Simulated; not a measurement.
# TaN: response to strain

Aim: deform TaN (equal xx and yy strain of +1 %) and compute stress, forces and field gradients with LAPW, PAW and all-electron datasets made for the crystal.

Program: an electronic-structure code. Level of theory: DFT PBE, scalar-relativistic. These are calculated values, not measurements.

## 1. Starting point

It takes space group P-62m (No. 189, hexagonal). The conventional cell has a = 5.196 Å, b = 5.196 Å, c = 2.911 Å, α = 90.00°, β = 90.00°, γ = 120.00°. Ta (site symmetry -6) is surrounded by 6 N at 2.16 Å. Ta (site symmetry -62m) is surrounded by 3 N at 2.04 Å. N (site symmetry m2m) is surrounded by 5 Ta at 2.04 to 2.16 Å.

Structure file:

```cif
data_structure
_symmetry_space_group_name_H-M 'P-62m'
_symmetry_Int_Tables_number 189
_cell_length_a 5.1960
_cell_length_b 5.1960
_cell_length_c 2.9110
_cell_angle_alpha 90.000
_cell_angle_beta 90.000
_cell_angle_gamma 120.000
_cell_volume 68.06
loop_
_atom_site_label
_atom_site_type_symbol
_atom_site_symmetry_multiplicity
_atom_site_Wyckoff_symbol
_atom_site_fract_x
_atom_site_fract_y
_atom_site_fract_z
_atom_site_occupancy
Ta1 Ta 2 d 0.33333 0.66667 0.50000 1
Ta2 Ta 1 a 0.00000 0.00000 0.00000 1
N1 N 3 f 0.39285 0.00000 0.00000 1
```

The file gives the conventional cell by its symmetry; the runs use the cell typed in the input.

Atoms are numbered in the order of the input: Ta1, Ta2, Ta3, N4, N5, N6.

## 2. After the deformation

Space group P-62m before, P-62m after.

## 3. LAPW, all electrons

Input file input.yaml:

```yaml
crystal:
  lattice:
    - [5.2479608756, 0.0, 0.0]
    - [-2.6239804377, 4.5448674363, 0.0]
    - [0.0, 0.0, 2.911]
  atoms:
    - { symbol: Ta, position: [0.3333333333, 0.6666666667, 0.5] }
    - { symbol: Ta, position: [0.6666666667, 0.3333333333, 0.5] }
    - { symbol: Ta, position: [0.0, 0.0, 0.0] }
    - { symbol: "N", position: [0.39285, 0.0, 0.0] }
    - { symbol: "N", position: [0.60715, 0.60715, 0.0] }
    - { symbol: "N", position: [0.0, 0.39285, 0.0] }
kpoints:
  mp_grid: { grid: [6, 6, 9] }
  band_path:
    path:
      - [0.0, 0.0, 0.0]
      - [0.5, 0.0, 0.0]
      - [0.3333333333, 0.3333333333, 0.0]
      - [0.0, 0.0, 0.0]
      - [0.0, 0.0, 0.5]
      - [0.5, 0.0, 0.5]
      - [0.3333333333, 0.3333333333, 0.5]
      - [0.0, 0.0, 0.5]
      - [0.5, 0.0, 0.5]
    npoints: 5
scf:
  occupations: { method: fermi_dirac, width: 0.01 }
hamiltonian:
  xc: pbe
  pseudopotentials: { kind: all_electron, lapw: { basis_error: 0.001 } }
output:
  forces: true
  stress: true
  eigenvalues: true
```

Launch:

```console
$ dft run input.yaml --threads 2 --pin off --max-ram 6144MiB --backend cpu --events-out ev --progress --plain --runs-dir out
```

Log, shortened:

```text
LAPW: plane waves up to 10.449 Å⁻¹, error target 1.0e-3 eV per atom; small_component_spin mean_spin; N in spheres of 0.863 Å, 7 of its electrons in bands, Dirac shells []; Ta in spheres of 1.199 Å, 45 of its electrons in bands, Dirac shells []
[...]
Pseudopotentials: kind: all_electron
Pseudopotential: Ta, LAPW, valence charge 45, Koelling and Harmon's equation, gaussian nucleus
Pseudopotential: N, LAPW, valence charge 7, Koelling and Harmon's equation, gaussian nucleus
Functional definition: PBE
[...]
Crystal: 6 atoms, lattice volume = 69.431 Å³
Basis set: ecut = 415.9644784341736 eV, 1299 PW (Γ), exchange–correlation at level 2
Bands: 94, of which v1, the nominal top of the filled ones, is band 78 counted from 1 (77 counted from 0)
Symmetry: 12 space group operations
Space group: P-62m (ITA 189), of the structure as read, at distance tolerance 4.1e-5 Å
k-points: 35 of 324 (time reversal used)
[...]
SCF iter   1: F=—  HF=-1278190.740398 eV  |F-HF|=—  |Δ(HF+E_count)|=         —  Δρ=1.41e-1  dr2=1.66e1  ethr=1.06e-2  ⟨swp⟩=2.0  Hψ=20207  notcnv=0
[...]
the basis was enlarged: its passes take 1.7 MiB over the memory plan, 2 of 2 planned eigensolver slots
[...]
SCF iter  11: F=-1278184.679958 eV  HF=-1278184.679958 eV  |F-HF|=2.10e-9  |Δ(HF+E_count)|=   2.31e-8  Δρ=5.69e-6  dr2=2.10e-8  ethr=2.36e-10  ⟨swp⟩=3.0  Hψ=9960  notcnv=0
[...]
NSCF: frozen V_eff on 41 k-points
SCF converged after 11 iterations
Free energy (F): -1278184.679958 eV
[...]
E sigma→0 (E₀):  -1278184.679668 eV
Entropy (-TS):   -0.000579 eV (-0.097 meV/atom)
Fermi energy:    24.135410 eV
[...]
--- Forces (eV/Å), atoms counted from 1 ---
  atom   1  Ta    -0.00000000     0.00000000    -0.00000000
  atom   2  Ta     0.00000000     0.00000000     0.00000000
  atom   3  Ta    -0.00000000    -0.00000000    -0.00000000
  atom   4  N     -0.10871993     0.00000000     0.00000000
  atom   5  N      0.05435997     0.09415422    -0.00000000
  atom   6  N      0.05435997    -0.09415422     0.00000000
[...]
--- Stress (GPa, compression-positive) ---
       -2.127211       0.000000      -0.000000
        0.000000      -2.127211      -0.000000
       -0.000000      -0.000000       0.743794
  P = ⅓ Tr σ = -1.1702 GPa (-11.702 kbar)
--- Band table (eV; the first three rows and the last of 35) ---
[...]
```

It took 1.8 min on 2 threads of Intel Xeon Platinum 8488C (Sapphire Rapids), shared host; peak memory 0.92 GiB.

In short: pressure -1.17 GPa; no gap; largest force 0.109 eV/Å.

## 4. PAW on the default files

Input file input.yaml:

```yaml
crystal:
  lattice:
    - [5.2479608756, 0.0, 0.0]
    - [-2.6239804377, 4.5448674363, 0.0]
    - [0.0, 0.0, 2.911]
  atoms:
    - { symbol: Ta, position: [0.3333333333, 0.6666666667, 0.5] }
    - { symbol: Ta, position: [0.6666666667, 0.3333333333, 0.5] }
    - { symbol: Ta, position: [0.0, 0.0, 0.0] }
    - { symbol: "N", position: [0.39285, 0.0, 0.0] }
    - { symbol: "N", position: [0.60715, 0.60715, 0.0] }
    - { symbol: "N", position: [0.0, 0.39285, 0.0] }
kpoints:
  mp_grid: { grid: [6, 6, 9] }
scf:
  occupations: { method: fermi_dirac, width: 0.01 }
hamiltonian:
  xc: pbe
  pseudopotentials: { kind: paw }
output:
  forces: true
  stress: true
  eigenvalues: true
  efg: { contact_densities: true }
```

Launch:

```console
$ dft run input.yaml --threads 2 --pin off --max-ram 6144MiB --backend cpu --events-out ev --progress --plain --runs-dir out
```

Log:

```text
Ta: output.efg is read without spin–orbit coupling, which moves field gradients at and beside such atoms by some per cent and up to a factor of two; PAW files take it under magnetization.noncollinear and magnetization.spin_orbit
Engine: dft
Pseudopotentials: kind: paw
Pseudopotential: Ta, paw, valence charge 13, recommended cutoff 420 eV (normal)
Pseudopotential: N, paw, valence charge 5, recommended cutoff 420 eV (normal)
[... 1 set-up line as earlier in the session ...]
  parameter kappa = 0.804
  parameter beta = 0.06672455060314922
  exchange = pbe_x(kappa = kappa, mu = beta*pi^2/3)
  correlation = pbe_c(beta = beta)
Crystal: 6 atoms, lattice volume = 69.431 Å³
Basis set: ecut = 420 eV, 1299 PW (Γ), exchange–correlation on 72×72×40 points (8 copies of the dense FFT grid, shifted against one another)
Bands: 33, of which v1, the nominal top of the filled ones, is band 27 counted from 1 (26 counted from 0)
[... 2 set-up lines as earlier in the session ...]
k-points: 35 of 324 (time reversal used)
Non-local potential: Ta, projectors of the file, l = 0: 3, l = 1: 2, l = 2: 2, l = 3: 1
Non-local potential: N, projectors of the file, l = 0: 2, l = 1: 2, l = 2: 1
PAW form: soft (Blöchl's): semilocal exchange-correlation on the pseudo side does not see the compensation charge
PAW one-centre angular grid: Ta, 590 points (default); XC on 64 Gauss nodes
PAW one-centre angular grid: N, 110 points (default); XC on 64 Gauss nodes
Initial density: superposition of atomic densities (neutral atoms: chi_scale 0, normalization atom), corrected by the library's trained network
Initial wavefunctions: pseudopotential atomic-orbital guess
Functional: x = pbe(κ = 0.804, μ = 0.2195149727645171), c = pbe(β = 0.06672455060314922)
SCF iter   1: F=—  HF=-30955.756167 eV  |F-HF|=—  |Δ(HF+E_count)|=         —  Δρ=8.36e-3  dr2=4.39e-2  ethr=1.77e-3  ⟨swp⟩=6.2  Hψ=4844  notcnv=0
preconditioner: auto → Kerker (q_TF=auto, 2.616 Å⁻¹)  [metal: Δε(μ)=0.020 eV  Ē_g=9.440 eV  σ=0.010 eV  W_gap=0.45  n_scr=26 (ndim 8)  ℏωp=24.4 eV  f_vac=0.000  D(μ)=2.97/eV (n_scr^D=32)]
SCF iter   2: F=—  HF=-30955.753494 eV  |F-HF|=—  |Δ(HF+E_count)|=   2.67e-3  Δρ=4.48e-3  dr2=1.03e-2  ethr=8.13e-5  ⟨swp⟩=2.0  Hψ=1617  notcnv=0  defer=45
preconditioner: auto → Resta (q_TF=auto, 2.616 Å⁻¹)  ε∞=7.7  [insulator: Δε(μ)=0.034 eV  Ē_g=9.415 eV  σ=0.010 eV  W_gap=0.69  n_scr=26 (ndim 8)  ℏωp=24.4 eV  f_vac=0.000  D(μ)=1.96/eV (n_scr^D=8)  ε∞_Penn≈7.7]
SCF iter   3: F=—  HF=-30955.754075 eV  |F-HF|=—  |Δ(HF+E_count)|=   5.82e-4  Δρ=1.76e-3  dr2=1.83e-3  ethr=1.90e-5  ⟨swp⟩=2.0  Hψ=1624  notcnv=0  defer=16
automatic band count: iteration 3 solves 32 bands in place of 33: the levels show a gap, and the empty bands left out lie too high to hold charge; the band table lists the bands solved (type scf.n_extra_bands for more)
SCF iter   4: F=—  HF=-30955.753942 eV  |F-HF|=—  |Δ(HF+E_count)|=   1.33e-4  Δρ=4.01e-4  dr2=1.30e-4  ethr=3.38e-6  ⟨swp⟩=2.0  Hψ=1784  notcnv=0  defer=16
SCF iter   5: F=—  HF=-30955.753933 eV  |F-HF|=—  |Δ(HF+E_count)|=   8.49e-6  Δρ=1.51e-4  dr2=9.51e-6  ethr=2.41e-7  ⟨swp⟩=2.0  Hψ=1495  notcnv=0  defer=16
SCF iter   6: F=—  HF=-30955.753952 eV  |F-HF|=—  |Δ(HF+E_count)|=   1.87e-5  Δρ=2.08e-5  dr2=1.64e-7  ethr=1.76e-8  ⟨swp⟩=2.9  Hψ=1667  notcnv=0  defer=16
SCF iter   7: F=-30955.753952 eV  HF=-30955.753952 eV  |F-HF|=3.09e-10  |Δ(HF+E_count)|=   7.88e-8  Δρ=2.34e-6  dr2=3.13e-9  ethr=1.85e-10  ⟨swp⟩=6.7  Hψ=4053  notcnv=0
SCF 1 converged in 7 iterations: F = -30955.753952 eV  dr2 = 3.13e-9
SCF converged after 7 iterations
Free energy (F): -30955.753952 eV
Harris-Foulkes:  -30955.753952 eV  (|F-HF|=3.09e-10)
Internal energy: -30955.753368 eV  (E = F + TS)
E sigma→0 (E₀):  -30955.753660 eV
Entropy (-TS):   -0.000584 eV (-0.097 meV/atom)
Fermi energy:    19.285738 eV
--- Per-component energies (eV) ---
  E_band       = -239.422393
  E_kinetic    = 1494.539789
  E_local      = -2072.369897  (includes V_loc(G=0)·N_el)
  E_nonlocal   = 179.406266
  E_hartree    = 700.661682
  E_xc         = -838.038237
  E_vxc        = -844.674015  (∫ρ·V_xc dr)
  E_paw        = -25572.455818  (= ΣΔE_a)
  E_vpaw       = -397.648302  (= ΣTr[D̂ρ^β])
  E_aug_tail   = 0.000804  (compensation charges beyond the density's cutoff)
  E_ewald      = -4847.497959
  E_smearing   = -0.000584  (= −TS)
  E_closure    = -0.000000  (closes the sum)
  Σ components = -30955.753952   (vs F -30955.753952, Δ=0.00e0)
--- Forces (eV/Å), atoms counted from 1 ---
  atom   1  Ta     0.00000000     0.00000000    -0.00000000
  atom   2  Ta    -0.00000000    -0.00000000     0.00000000
  atom   3  Ta    -0.00000000    -0.00000000    -0.00000000
  atom   4  N     -0.09903955     0.00000000    -0.00000000
  atom   5  N      0.04951977     0.08577076     0.00000000
  atom   6  N      0.04951977    -0.08577076    -0.00000000
  max |Σ_I F_I| component: 9.02e-17 eV/Å
--- Stress (GPa, compression-positive) ---
       -2.232454       0.000000      -0.000000
        0.000000      -2.232454      -0.000000
       -0.000000      -0.000000       0.591409
  P = ⅓ Tr σ = -1.2912 GPa (-12.912 kbar)
--- PAW observables at the nuclei: V_zz in 10²¹ V/m², potentials from the cell's mean, atoms counted from 1 ---
  atom   1  Ta V_zz =   -19.929322   η = 0.0000   by run symmetry: allowed
            electrostatic potential = -14498.693085 V   contact ρ = 8154433.561315 e/Å³
  atom   2  Ta V_zz =   -19.929322   η = 0.0000   by run symmetry: allowed
            electrostatic potential = -14498.693085 V   contact ρ = 8154433.561315 e/Å³
  atom   3  Ta V_zz =   +11.146669   η = 0.0000   by run symmetry: allowed
            electrostatic potential = -14499.283061 V   contact ρ = 8154495.072422 e/Å³
  atom   4  N  V_zz =    -1.395156   η = 0.2422   by run symmetry: allowed
            electrostatic potential = -528.088143 V   contact ρ = 1414.084767 e/Å³
  atom   5  N  V_zz =    -1.395156   η = 0.2422   by run symmetry: allowed
            electrostatic potential = -528.088143 V   contact ρ = 1414.084767 e/Å³
  atom   6  N  V_zz =    -1.395156   η = 0.2422   by run symmetry: allowed
            electrostatic potential = -528.088143 V   contact ρ = 1414.084767 e/Å³
--- Band table (eV; the first three rows and the last of 35) ---
  k-point 0: bands = ["-50.1092", "-50.0699", "-49.4622", "-16.8909", "-16.8909", "-16.5617", "-16.5617", "-16.3773", "-16.2812", "-16.1227", "-16.1227", "-15.4876", "1.1075", "3.6854", "3.6854", "10.0536", "12.7980", "12.7980", "12.9066", "13.7206", "13.7206", "14.3195", "14.3195", "15.1240", "16.0398", "17.3386", "18.3774", "18.3774", "19.9855", "19.9855", "20.9399", "21.2028"]
  k-point 1: bands = ["-50.1040", "-50.0649", "-49.4577", "-16.8743", "-16.8743", "-16.5449", "-16.5449", "-16.4811", "-16.3743", "-16.1203", "-16.1203", "-15.5685", "1.3322", "3.6293", "3.6293", "10.4561", "12.6084", "12.6084", "13.1003", "13.5774", "13.5774", "14.2672", "14.2672", "14.4685", "16.4739", "17.9252", "17.9456", "17.9456", "20.5209", "20.5209", "21.1454", "21.2578"]
  k-point 2: bands = ["-50.0908", "-50.0522", "-49.4462", "-16.8322", "-16.8322", "-16.7359", "-16.6043", "-16.5008", "-16.5008", "-16.1155", "-16.1155", "-15.7689", "1.9272", "3.4803", "3.4803", "11.5279", "12.1187", "12.1187", "12.7071", "13.3386", "13.3386", "14.0754", "14.0966", "14.0966", "17.4973", "17.4973", "17.7475", "19.2331", "20.7101", "20.7101", "21.3700", "21.3700"]
  k-point 34: bands = ["-50.0471", "-50.0471", "-49.4245", "-17.1146", "-17.1146", "-16.8073", "-16.5822", "-16.5822", "-16.3660", "-16.1108", "-16.1023", "-16.1023", "2.8690", "3.4561", "3.4561", "11.2630", "11.2630", "12.1488", "12.1850", "12.1850", "12.8420", "12.8711", "15.1878", "15.1878", "16.9194", "16.9194", "17.6195", "21.4958", "21.4958", "21.6972", "22.0273", "22.0273"]
```

Run time: 4.3 s. Hardware: 2 threads of Intel Xeon Platinum 8488C (Sapphire Rapids), shared host; peak memory 0.43 GiB.

This run gives: pressure -1.29 GPa; no gap; largest force 0.099 eV/Å; Vzz Ta1 -19.93 (η = 0.00), Ta3 11.15 (η = 0.00), N4 -1.40 (η = 0.24) (10²¹ V/m²).

(Continued in part 2 of 2.)
